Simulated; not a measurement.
Crystal: CrN2.

```
Cr N
1.0
     3.90179    0.00000    0.00000
     0.00000    4.80951    0.00000
     0.00000    0.00000    2.78417
Cr N
2 4
Direct
  0.00000 0.00000 0.00000
  0.50000 0.50000 0.50000
  0.86617 0.58878 0.00000
  0.13383 0.41123 0.00000
  0.36617 0.91122 0.50000
  0.63383 0.08878 0.50000
```

The cell comes from a database or a generator and needn't be the stable form of this composition.

Base run:

```yaml
Program: an electronic-structure code
Functional: PBEsol
Potentials_or_basis: built-in PAW
Cutoff: "420 eV (not typed: the program's choice for these potentials)"
k_mesh: 6 × 5 × 8
Occupations: fermi-dirac, width 0.05 eV
Spin: collinear spin, ferromagnetic start
Starting_moments: "[0.75, 0.75, 0.0, 0.0, 0.0, 0.0] μB"
Fixed_moment: 1.5 μB
```

Its results: pressure -15.6 GPa; site moments Cr +0.72; N -0.04 μB; largest force 0.043 eV/Å.

After a change of settings the same cell gave: pressure 53.2 GPa; site moments Cr +3.25; N +0.45 μB; largest force 6.426 eV/Å. Which change was it?
A. fixed moment from 1.5 μB to 7.5 μB; moments at the start from [0.75, 0.75, 0.0, 0.0, 0.0, 0.0] to [3.75, 3.75, 0.0, 0.0, 0.0, 0.0]
B. fixed moment from 1.5 μB to 4.5 μB; moments at the start from [0.75, 0.75, 0.0, 0.0, 0.0, 0.0] to [2.25, 2.25, 0.0, 0.0, 0.0, 0.0]
C. fixed moment from 1.5 μB to 3 μB; moments at the start from [0.75, 0.75, 0.0, 0.0, 0.0, 0.0] to [1.5, 1.5, 0.0, 0.0, 0.0, 0.0]
D. fixed moment from 1.5 μB to 12 μB; moments at the start from [0.75, 0.75, 0.0, 0.0, 0.0, 0.0] to [6.0, 6.0, 0.0, 0.0, 0.0, 0.0]

D.

Caveats: the total moment is fixed, so each spin has its own Fermi level; only a ferromagnetic start was run, and an antiferromagnetic order may lie lower in energy; the PAW data sets come from PBE, with cores solved anew for the run's functional, which leaves a small shift of forces and pressure; the thresholds are loose for stress; the pressure on the cell as given is tens of GPa (some runs); forces of over 1 eV/Å show positions far from the minimum, so gaps and moduli don't describe the material at rest (some runs).

Time and hardware: 7 timed runs behind this (PBEsol single point; inputs of 6 atoms) took 8.7 to 14 s of wall time each (median 9.5 s), on 2 threads of Arm Neoverse V1. Launch command: `dft run input.yaml --threads 2 --pin off --max-ram 5632MiB --backend cpu --events-out ev --progress --plain --runs-dir out`. The hosts were shared, and the program was a development build.
